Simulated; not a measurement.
# La2S3: field gradients as cell or settings change, part 3 of 4

Aim: follow the field gradients at the nuclei of La2S3 through further changes. The cell is a structure deposited in the COD. Its positions were relaxed in an earlier run. Planned: a check of hubbard; a check of n_extra_bands; a check of hubbard with ecutwfc; z stretched by +4 %.

DFT, r2SCAN, plane-wave PAW, default files, scalar-relativistic, as far as a step names no other. Earlier steps stand in the parts before.

### 4 A check on settings: hamiltonian.hubbard changed, basis.ecutwfc = 450 eV

The input, input.yaml:

```yaml
crystal:
  lattice:
    - [7.66, 0.0, 0.0]
    - [0.0, 4.22, 0.0]
    - [0.0, 0.0, 15.95]
  atoms:
    - { symbol: La, position: [0.1476889947, 0.25, 0.2049067901] }
    - { symbol: La, position: [0.3523110053, 0.75, 0.7049067901] }
    - { symbol: La, position: [0.6476889947, 0.25, 0.2950932099] }
    - { symbol: La, position: [0.8523110053, 0.75, 0.7950932099] }
    - { symbol: La, position: [0.7639357419, 0.25, 0.5440996784] }
    - { symbol: La, position: [0.7360642581, 0.75, 0.0440996784] }
    - { symbol: La, position: [0.2639357419, 0.25, 0.9559003216] }
    - { symbol: La, position: [0.2360642581, 0.75, 0.4559003216] }
    - { symbol: S, position: [0.0138167973, 0.25, 0.3907708162] }
    - { symbol: S, position: [0.4861832027, 0.75, 0.8907708162] }
    - { symbol: S, position: [0.5138167973, 0.25, 0.1092291838] }
    - { symbol: S, position: [0.9861832027, 0.75, 0.6092291838] }
    - { symbol: S, position: [0.1463327411, 0.25, 0.7801557606] }
    - { symbol: S, position: [0.3536672589, 0.75, 0.2801557606] }
    - { symbol: S, position: [0.6463327411, 0.25, 0.7198442394] }
    - { symbol: S, position: [0.8536672589, 0.75, 0.2198442394] }
    - { symbol: S, position: [0.3708087941, 0.25, 0.5668137303] }
    - { symbol: S, position: [0.1291912059, 0.75, 0.0668137303] }
    - { symbol: S, position: [0.8708087941, 0.25, 0.9331862697] }
    - { symbol: S, position: [0.6291912059, 0.75, 0.4331862697] }
kpoints:
  mp_grid: { grid: [4, 7, 2] }
scf:
  occupations: { method: fermi_dirac, width: 0.02 }
hamiltonian:
  xc: r2scan
  pseudopotentials: { kind: paw }
  hubbard: { sites: [{ species: La, l: f, u_eff: 6.0 }], double_counting: fll }
output:
  forces: true
  stress: true
  populations: true
  efg:
    quadrupole_moments_barn: { La: 0.206, S: -0.0694 }
    contact_densities: true
basis:
  ecutwfc: "450 eV"
```

The run is started by

```
> dft run input.yaml --threads 4 --pin off --max-ram 8192MiB --backend cpu --events-out ev --progress --plain --runs-dir out
```

What it wrote:

```text
Warning: basis.ecutwfc = 450 eV is below the records' recommended 500 eV, and the density's cutoff is lower with it unless basis.ecutrho_ratio is high enough to keep the records' density cutoff: compare with a run at a higher cutoff
Warning: RAYON_NUM_THREADS=4 ignored (pool sized by the plan → 4); use --threads N
La: projections on atomic orbitals take those of the free atom [Kr 4d10] 4f0 5s2 5p6 5d1 6s2, of charge +0.00 (hamiltonian.pseudopotentials.projection_atoms); the dataset's partial waves leave at most 1.9e-5 of an orbital's norm unspanned inside its sphere
S: projections on atomic orbitals take those of the free atom [Ne] 3s2 3p4, of charge +0.00 (hamiltonian.pseudopotentials.projection_atoms); the dataset's partial waves leave at most 1.6e-7 of an orbital's norm unspanned inside its sphere
La: output.efg is read without spin–orbit coupling, which moves field gradients at and beside such atoms by some per cent and up to a factor of two; PAW files take it under magnetization.noncollinear and magnetization.spin_orbit
Engine: dft, x86_64-unknown-linux-gnu
Pseudopotentials: kind: paw
Pseudopotential: La, paw, valence charge 11, recommended cutoff 500 eV (meta_gga), La.paw
Pseudopotential: S, paw, valence charge 6, recommended cutoff 500 eV (meta_gga), S.paw
Functional definition: r2SCAN
  parameter k0 = 0.174
  parameter k1 = 0.065
  parameter a1 = 4.9479
  exchange = r2scan_x(k0 = k0, k1 = k1, a1 = a1)
  correlation = r2scan_c
Crystal: 20 atoms, lattice volume = 515.587 Å³
Basis set: ecut = 450 eV, 11183 PW (Γ), exchange–correlation on 216×120×480 points (64 copies of the dense FFT grid, shifted against one another)
Bands: 100, of which v1, the nominal top of the filled ones, is band 80 counted from 1 (79 counted from 0)
Symmetry: 8 space group operations
Space group: Pnma (ITA 62), of the structure as read, at distance tolerance 8.0e-5 Å
k-points: 24 of 56
Non-local potential: La, projectors of the file, l = 0: 3, l = 1: 2, l = 2: 2, l = 3: 3
Non-local potential: S, projectors of the file, l = 0: 2, l = 1: 2, l = 2: 2
PAW form: soft (Blöchl's): semilocal exchange-correlation on the pseudo side does not see the compensation charge
PAW frozen core: La, regenerated for the run's functional (the file was generated under x = pbe(κ = 0.804, μ = 0.2195149727645171), c = pbe(β = 0.06672455060314922))
PAW frozen core: S, regenerated for the run's functional (the file was generated under x = pbe(κ = 0.804, μ = 0.2195149727645171), c = pbe(β = 0.06672455060314922))
PAW one-centre angular grid: La, 974 points (default); XC on 160 Gauss nodes
PAW one-centre angular grid: S, 302 points (default); XC on 160 Gauss nodes
Initial density: superposition of atomic densities (chi_scale 0.1, normalization cell, long waves of neutral atoms under a Hubbard term (reshape's long-wave potential 0.01 eV rms, cloud 3.12 Å wide))
Initial wavefunctions: pseudopotential atomic-orbital guess
Functional: x = r2scan, c = r2scan; τ floored in thin density (d = 2e-4 eV/Å³)
iter 1 solved again at ethr=2.05e-3 eV; its pass at ethr=3.10e-3 eV (dr2=3.28e0 eV) is discarded
SCF iter   1: F=—  HF=-61032.863668 eV  |F-HF|=—  |Δ(HF+E_count)|=         —  Δρ=2.53e-2  dr2=3.29e0  dr2_τ=1.11e-1  ethr=2.05e-3  ⟨swp⟩=2.2  Hψ=13405  notcnv=0
preconditioner: auto → Resta (q_TF=auto, 2.245 Å⁻¹)  ε∞=3.6  [insulator: Δε(μ)=1.221 eV  Ē_g=12.139 eV  σ=0.020 eV  W_gap=1.00  n_scr=96 (ndim 8)  ℏωp=19.6 eV  f_vac=0.000  D(μ)=0.00/eV (n_scr^D=0)  ε∞_Penn≈3.6]
SCF iter   2: F=—  HF=-61033.762140 eV  |F-HF|=—  |Δ(HF+E_count)|=   8.98e-1  Δρ=1.52e-2  dr2=1.14e0  dr2_τ=3.15e-2  ethr=2.05e-3  ⟨swp⟩=4.9  Hψ=4344  notcnv=0  defer=2
SCF iter   3: F=—  HF=-61034.042711 eV  |F-HF|=—  |Δ(HF+E_count)|=   2.81e-1  Δρ=2.48e-3  dr2=5.05e-2  dr2_τ=2.55e-3  ethr=7.14e-4  ⟨swp⟩=4.2  Hψ=4599  notcnv=0  defer=83
SCF iter   4: F=—  HF=-61034.050928 eV  |F-HF|=—  |Δ(HF+E_count)|=   8.22e-3  Δρ=7.09e-4  dr2=4.25e-3  dr2_τ=4.39e-4  ethr=3.16e-5  ⟨swp⟩=3.9  Hψ=4515  notcnv=0  defer=169
SCF iter   5: F=—  HF=-61034.051614 eV  |F-HF|=—  |Δ(HF+E_count)|=   6.86e-4  Δρ=2.39e-4  dr2=3.19e-4  dr2_τ=2.32e-5  ethr=2.65e-6  ⟨swp⟩=2.5  Hψ=4134  notcnv=0  defer=178
SCF iter   6: F=—  HF=-61034.051761 eV  |F-HF|=—  |Δ(HF+E_count)|=   1.46e-4  Δρ=3.95e-5  dr2=9.77e-6  dr2_τ=1.10e-6  ethr=2.00e-7  ⟨swp⟩=2.4  Hψ=4093  notcnv=0  defer=178
SCF iter   7: F=—  HF=-61034.051849 eV  |F-HF|=—  |Δ(HF+E_count)|=   8.85e-5  Δρ=9.21e-6  dr2=7.75e-7  dr2_τ=7.19e-8  ethr=6.11e-9  ⟨swp⟩=2.7  Hψ=4568  notcnv=0  defer=178
SCF iter   8: F=-61034.051849 eV  HF=-61034.051849 eV  |F-HF|=3.83e-9  |Δ(HF+E_count)|=   1.37e-8  Δρ=2.30e-6  dr2=3.67e-8  dr2_τ=2.67e-9  ethr=6.25e-11  ⟨swp⟩=13.0  Hψ=13678  notcnv=0
SCF 1 converged in 8 iterations: F = -61034.051849 eV  dr2 = 3.67e-8
SCF converged after 8 iterations
Free energy (F): -61034.051849 eV
Harris-Foulkes:  -61034.051849 eV  (|F-HF|=3.83e-9)
Internal energy: -61034.051849 eV  (E = F + TS)
E sigma→0 (E₀):  -61034.051849 eV
Fermi energy:    8.763389 eV
--- Per-component energies (eV) ---
  E_band       = -427.000844
  E_kinetic    = 2813.421107
  E_local      = -3872.818191  (includes V_loc(G=0)·N_el)
  E_nonlocal   = 1076.086406
  E_hartree    = 1212.247878
  E_xc         = -2171.507642
  E_vxc        = -2431.207064  (∫ρ·V_xc dr)
  E_hubbard    = 2.269645  (on-site DFT+U / exact-exchange correction)
  E_vhub       = 2.250353  (the Hubbard potential's part of the band-sum identity)
  E_paw        = -50806.882727  (= ΣΔE_a)
  E_vpaw       = -555.939064  (= ΣTr[D̂ρ^β])
  E_aug_tail   = 0.000024  (compensation charges beyond the density's cutoff)
  E_vtau       = 116.709856  (kinetic-family band-sum trace: ∫τ·v_τ [+ j·A + Jᵃ·Aᵃ] dr)
  E_ewald      = -9286.099245
  E_core_change = -0.769102  (= ΣΔE_core)
  E_smearing   = -0.000000  (= −TS)
  E_closure    = -0.000000  (closes the sum)
  Σ components = -61034.051849   (vs F -61034.051849, Δ=0.00e0)
--- Forces (eV/Å), atoms counted from 1 ---
  atom   1  La    -0.04747209     0.00000000    -0.03965676
  atom   2  La     0.04747209    -0.00000000    -0.03965676
  atom   3  La    -0.04747209     0.00000000     0.03965676
  atom   4  La     0.04747209    -0.00000000     0.03965676
  atom   5  La    -0.01416332    -0.00000000     0.03049834
  atom   6  La     0.01416332     0.00000000     0.03049834
  atom   7  La    -0.01416332    -0.00000000    -0.03049834
  atom   8  La     0.01416332     0.00000000    -0.03049834
  atom   9  S     -0.06690719     0.00000000    -0.04444857
  atom  10  S      0.06690719     0.00000000    -0.04444857
  atom  11  S     -0.06690719     0.00000000     0.04444857
  atom  12  S      0.06690719     0.00000000     0.04444857
  atom  13  S     -0.07287119     0.00000000     0.02212471
  atom  14  S      0.07287119     0.00000000     0.02212471
  atom  15  S     -0.07287119     0.00000000    -0.02212471
  atom  16  S      0.07287119     0.00000000    -0.02212471
  atom  17  S      0.03064053    -0.00000000     0.03347580
  atom  18  S     -0.03064053    -0.00000000     0.03347580
  atom  19  S      0.03064053    -0.00000000    -0.03347580
  atom  20  S     -0.03064053    -0.00000000    -0.03347580
  max |Σ_I F_I| component: 1.39e-17 eV/Å
--- Stress (GPa, compression-positive) ---
        0.157489       0.000000       0.000000
        0.000000      -0.760205       0.000000
        0.000000       0.000000       0.377409
  P = ⅓ Tr σ = -0.0751 GPa (-0.751 kbar)
--- PAW observables at the nuclei: V_zz in 10²¹ V/m², potentials from the cell's mean, atoms counted from 1 ---
  atom   1  La V_zz =    -7.594073   η = 0.4494   by run symmetry: allowed   C_q = -37.8265 MHz
            electrostatic potential = -9871.438131 V   contact ρ = 2245805.342672 e/Å³
  atom   2  La V_zz =    -7.594073   η = 0.4494   by run symmetry: allowed   C_q = -37.8265 MHz
            electrostatic potential = -9871.438131 V   contact ρ = 2245805.342672 e/Å³
  atom   3  La V_zz =    -7.594073   η = 0.4494   by run symmetry: allowed   C_q = -37.8265 MHz
            electrostatic potential = -9871.438131 V   contact ρ = 2245805.342672 e/Å³
  atom   4  La V_zz =    -7.594073   η = 0.4494   by run symmetry: allowed   C_q = -37.8265 MHz
            electrostatic potential = -9871.438131 V   contact ρ = 2245805.342672 e/Å³
  atom   5  La V_zz =    -5.178958   η = 0.4375   by run symmetry: allowed   C_q = -25.7967 MHz
            electrostatic potential = -9871.998256 V   contact ρ = 2245810.161873 e/Å³
  atom   6  La V_zz =    -5.178958   η = 0.4375   by run symmetry: allowed   C_q = -25.7967 MHz
            electrostatic potential = -9871.998256 V   contact ρ = 2245810.161873 e/Å³
  atom   7  La V_zz =    -5.178958   η = 0.4375   by run symmetry: allowed   C_q = -25.7967 MHz
            electrostatic potential = -9871.998256 V   contact ρ = 2245810.161873 e/Å³
  atom   8  La V_zz =    -5.178958   η = 0.4375   by run symmetry: allowed   C_q = -25.7967 MHz
            electrostatic potential = -9871.998256 V   contact ρ = 2245810.161873 e/Å³
  atom   9  S  V_zz =    -3.759143   η = 0.2441   by run symmetry: allowed   C_q = +6.3082 MHz
            electrostatic potential = -1636.716945 V   contact ρ = 19735.932001 e/Å³
  atom  10  S  V_zz =    -3.759143   η = 0.2441   by run symmetry: allowed   C_q = +6.3082 MHz
            electrostatic potential = -1636.716945 V   contact ρ = 19735.932001 e/Å³
  atom  11  S  V_zz =    -3.759143   η = 0.2441   by run symmetry: allowed   C_q = +6.3082 MHz
            electrostatic potential = -1636.716945 V   contact ρ = 19735.932001 e/Å³
  atom  12  S  V_zz =    -3.759143   η = 0.2441   by run symmetry: allowed   C_q = +6.3082 MHz
            electrostatic potential = -1636.716945 V   contact ρ = 19735.932001 e/Å³
  atom  13  S  V_zz =    +3.781876   η = 0.7724   by run symmetry: allowed   C_q = -6.3463 MHz
            electrostatic potential = -1636.450461 V   contact ρ = 19735.916106 e/Å³
  atom  14  S  V_zz =    +3.781876   η = 0.7724   by run symmetry: allowed   C_q = -6.3463 MHz
            electrostatic potential = -1636.450461 V   contact ρ = 19735.916106 e/Å³
  atom  15  S  V_zz =    +3.781876   η = 0.7724   by run symmetry: allowed   C_q = -6.3463 MHz
            electrostatic potential = -1636.450461 V   contact ρ = 19735.916106 e/Å³
  atom  16  S  V_zz =    +3.781876   η = 0.7724   by run symmetry: allowed   C_q = -6.3463 MHz
            electrostatic potential = -1636.450461 V   contact ρ = 19735.916106 e/Å³
  atom  17  S  V_zz =    +2.572942   η = 0.9965   by run symmetry: allowed   C_q = -4.3176 MHz
            electrostatic potential = -1636.628866 V   contact ρ = 19736.029561 e/Å³
  atom  18  S  V_zz =    +2.572942   η = 0.9965   by run symmetry: allowed   C_q = -4.3176 MHz
            electrostatic potential = -1636.628866 V   contact ρ = 19736.029561 e/Å³
  atom  19  S  V_zz =    +2.572942   η = 0.9965   by run symmetry: allowed   C_q = -4.3176 MHz
            electrostatic potential = -1636.628866 V   contact ρ = 19736.029561 e/Å³
  atom  20  S  V_zz =    +2.572942   η = 0.9965   by run symmetry: allowed   C_q = -4.3176 MHz
            electrostatic potential = -1636.628866 V   contact ρ = 19736.029561 e/Å³
--- Band table (eV; the first three rows and the last of 24) ---
  k-point 0: bands = ["-25.2430", "-25.2426", "-25.2161", "-25.2159", "-24.8085", "-24.8081", "-24.7930", "-24.7930", "-8.9244", "-8.9237", "-8.7059", "-8.6563", "-8.5918", "-8.5504", "-8.3727", "-8.3548", "-8.3376", "-8.3172", "-8.3126", "-8.2826", "-8.2548", "-8.2473", "-8.2470", "-8.1343", "-8.0851", "-8.0712", "-7.9860", "-7.9817", "-7.9813", "-7.9727", "-7.9394", "-7.9385", "-4.2477", "-3.8623", "-3.6453", "-3.2959", "-3.2710", "-3.1646", "-3.1626", "-3.0991", "-2.9990", "-2.8762", "-2.7851", "-2.7237", "4.3742", "4.4709", "4.8249", "5.0896", "5.1560", "5.3853", "5.4037", "5.4350", "5.6415", "5.6825", "5.7187", "5.8383", "5.9440", "6.0380", "6.1268", "6.1577", "6.1748", "6.2766", "6.2920", "6.3831", "6.4036", "6.6184", "6.7501", "6.8071", "6.8532", "6.8655", "6.9483", "7.1126", "7.2030", "7.3342", "7.3903", "7.5799", "7.6183", "7.6389", "8.0937", "8.1212", "9.3972", "10.1535", "10.5076", "11.0305", "11.2962", "11.3075", "11.3441", "11.3985", "11.4484", "11.5282", "11.7981", "11.8381", "11.9605", "12.0609", "12.3649", "12.3701", "12.4273", "12.6492", "12.6971", "12.7169"]
  k-point 1: bands = ["-25.2428", "-25.2428", "-25.2160", "-25.2160", "-24.8083", "-24.8083", "-24.7930", "-24.7930", "-8.9229", "-8.9229", "-8.6590", "-8.6590", "-8.6153", "-8.6153", "-8.3569", "-8.3569", "-8.3150", "-8.3150", "-8.3022", "-8.3022", "-8.2471", "-8.2471", "-8.1625", "-8.1625", "-8.1048", "-8.1048", "-7.9838", "-7.9838", "-7.9765", "-7.9765", "-7.9389", "-7.9389", "-4.1063", "-4.1063", "-3.4284", "-3.4284", "-3.2059", "-3.2059", "-3.1328", "-3.1328", "-2.9506", "-2.9506", "-2.7418", "-2.7418", "4.3937", "4.3937", "4.9985", "4.9985", "5.3740", "5.3740", "5.3921", "5.3921", "5.5036", "5.5036", "5.8492", "5.8492", "5.9971", "5.9971", "6.1077", "6.1077", "6.1645", "6.1645", "6.3867", "6.3867", "6.5338", "6.5338", "6.7126", "6.7126", "6.8763", "6.8763", "7.0008", "7.0008", "7.3368", "7.3368", "7.6187", "7.6187", "7.6871", "7.6871", "7.9212", "7.9212", "9.7125", "9.7125", "10.8031", "10.8031", "11.2917", "11.2917", "11.3980", "11.3980", "11.5024", "11.5024", "11.9095", "11.9095", "12.1295", "12.1295", "12.2234", "12.2234", "12.5051", "12.5051", "12.5581", "12.5581"]
  k-point 2: bands = ["-25.2392", "-25.2388", "-25.2126", "-25.2125", "-24.8041", "-24.8037", "-24.7900", "-24.7899", "-8.8828", "-8.8801", "-8.6705", "-8.6322", "-8.5725", "-8.5445", "-8.4723", "-8.4518", "-8.3558", "-8.3495", "-8.3364", "-8.3242", "-8.2728", "-8.2455", "-8.2070", "-8.1331", "-8.0814", "-8.0787", "-8.0776", "-8.0642", "-8.0198", "-8.0184", "-7.9763", "-7.9724", "-4.0523", "-3.7153", "-3.5746", "-3.2600", "-3.2130", "-3.2111", "-3.1685", "-3.0949", "-3.0808", "-2.9422", "-2.8531", "-2.8194", "4.5927", "4.6731", "4.9033", "5.0593", "5.1735", "5.3527", "5.4442", "5.4470", "5.4734", "5.6711", "5.6873", "5.7219", "5.7405", "5.8749", "6.1914", "6.2180", "6.2476", "6.2721", "6.3294", "6.4243", "6.4300", "6.4745", "6.5093", "6.6265", "6.7648", "6.8239", "7.0133", "7.2168", "7.2174", "7.2510", "7.3823", "7.4124", "7.5451", "7.6541", "7.9558", "7.9982", "9.7221", "10.3870", "10.5262", "11.1782", "11.4230", "11.4395", "11.5065", "11.5754", "11.6161", "11.6822", "11.7221", "12.0508", "12.1514", "12.2905", "12.3440", "12.4268", "12.6172", "12.6422", "12.6672", "12.7718"]
  k-point 23: bands = ["-25.2115", "-25.2115", "-25.2114", "-25.2114", "-24.7827", "-24.7827", "-24.7814", "-24.7814", "-8.7723", "-8.7723", "-8.7695", "-8.7695", "-8.6171", "-8.6171", "-8.6102", "-8.6102", "-8.4389", "-8.4389", "-8.4179", "-8.4179", "-8.3845", "-8.3845", "-8.3706", "-8.3706", "-8.0692", "-8.0692", "-8.0657", "-8.0657", "-8.0152", "-8.0152", "-8.0068", "-8.0068", "-3.5677", "-3.5677", "-3.5431", "-3.5431", "-3.2450", "-3.2450", "-3.2449", "-3.2449", "-2.8558", "-2.8558", "-2.8495", "-2.8495", "4.7878", "4.7878", "4.7933", "4.7933", "5.0644", "5.0644", "5.2834", "5.2834", "5.4226", "5.4226", "5.4390", "5.4390", "5.7988", "5.7988", "5.9708", "5.9708", "6.2911", "6.2911", "6.3052", "6.3052", "6.5607", "6.5607", "6.6152", "6.6152", "6.8562", "6.8562", "6.9788", "6.9788", "7.1957", "7.1957", "7.2131", "7.2131", "7.5842", "7.5842", "7.8168", "7.8168", "10.7679", "10.7679", "11.0163", "11.0163", "12.2735", "12.2735", "12.3169", "12.3169", "12.5621", "12.5621", "12.7199", "12.7199", "12.8530", "12.8530", "12.9838", "12.9838", "12.9925", "12.9925", "13.1331", "13.1331"]
Occupation matrices written to <dir>
--- Löwdin populations: 20 sites ---
  site symbol       q [e]
     0     La     10.2786
     1     La     10.2786
     2     La     10.2786
     3     La     10.2786
     4     La     10.3168
     5     La     10.3168
     6     La     10.3168
     7     La     10.3168
     8      S      6.4650
     9      S      6.4650
    10      S      6.4650
    11      S      6.4650
    12      S      6.4009
    13      S      6.4009
    14      S      6.4009
    15      S      6.4009
    16      S      6.4391
    17      S      6.4391
    18      S      6.4391
    19      S      6.4391
  spilling = 0.002490 (of n_electrons = 160.000000)
```

Wall time 29 s (4 threads of AMD EPYC 9R45 (Zen 5), shared host); peak memory 4.1 GiB.

The run ends with gap on the mesh 1.28 eV, largest force 0.080 eV/Å, pressure -0.1 GPa.

Beside the values of step 1 (V_zz in 10²¹ V/m²):

```
site          atoms  V_zz, r2SCAN relaxed  V_zz, new settings  η, r2SCAN relaxed  η, new settings
 La1     1, 2, 3, …                 -7.58               -7.59               0.48             0.45
 La5     5, 6, 7, …                 -4.95               -5.18               0.43             0.44
  S9   9, 10, 11, …                 -3.73               -3.76               0.20             0.24
 S13  13, 14, 15, …                  3.38                3.78               0.76             0.77
 S17  17, 18, 19, …                 -2.32                2.57               0.98             1.00
```

The sizes of the gradients above 0.15 moved by 5 % in the median, 12 % at the site that moves most (small gradients counted from 0.15; S13, 3.38 to 3.78), with a change of sign at S17 (η is near 1 before and after, so this only swaps two nearly equal components).

(Continued in part 4 of 4.)
